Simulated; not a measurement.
A run of the program is set up as follows.

The input input.yaml:

```yaml
crystal:
  lattice:
    - [1.3876679665, 0.801170474, 4.6447711807]
    - [-1.3876679665, 0.801170474, 4.6447711807]
    - [0.0, -1.602340948, 4.6447711807]
  atoms:
    - { symbol: Pd, position: [0.5, 0.5, 0.5] }
    - { symbol: Mo, position: [0.0, 0.0, 0.0] }
hamiltonian:
  xc: rpbe
  pseudopotentials: { kind: paw }
kpoints:
  mp_grid: { grid: [11, 11, 11] }
scf:
  occupations: { method: fermi_dirac, width: 0.05 }
output:
  forces: true
  stress: true
  eigenvalues: true
  write_density: true
  write_potential: true
  elf: true
  volumetric_format: npy
relax:
  f_tol: 0.01
  max_steps: 40
  cell: { stress_tol: 0.05 }
```

Potentials or basis: built-in PAW.

The run is started by

```console
$ dft run input.yaml --threads 2 --pin off --max-ram 5632MiB --backend cpu --events-out ev --progress --plain --runs-dir out
```

(1) Estimate the relaxed cell.

(2) What does it give for the space group after relaxing (to 0.05 Å)?

(3) Predict the relaxed volume.

## Answers

(1) a = 4.933 Å, b = 4.933 Å, c = 4.933 Å, α = 32.81°, β = 32.81°, γ = 32.81°.

(2) R-3m (No. 166).

(3) 15.68 Å³/atom.

Caveat: the PAW data sets come from PBE, with cores solved anew for the run's functional, which leaves a small shift of forces and pressure.

Timing: the RPBE cell relaxation behind this (2 atoms in its input) needed 12 s of wall time on 2 threads of Intel Xeon 6975P-C (Granite Rapids), with a peak memory of 0.42 GiB. The host was shared, so the time is rough. The program was a development build.
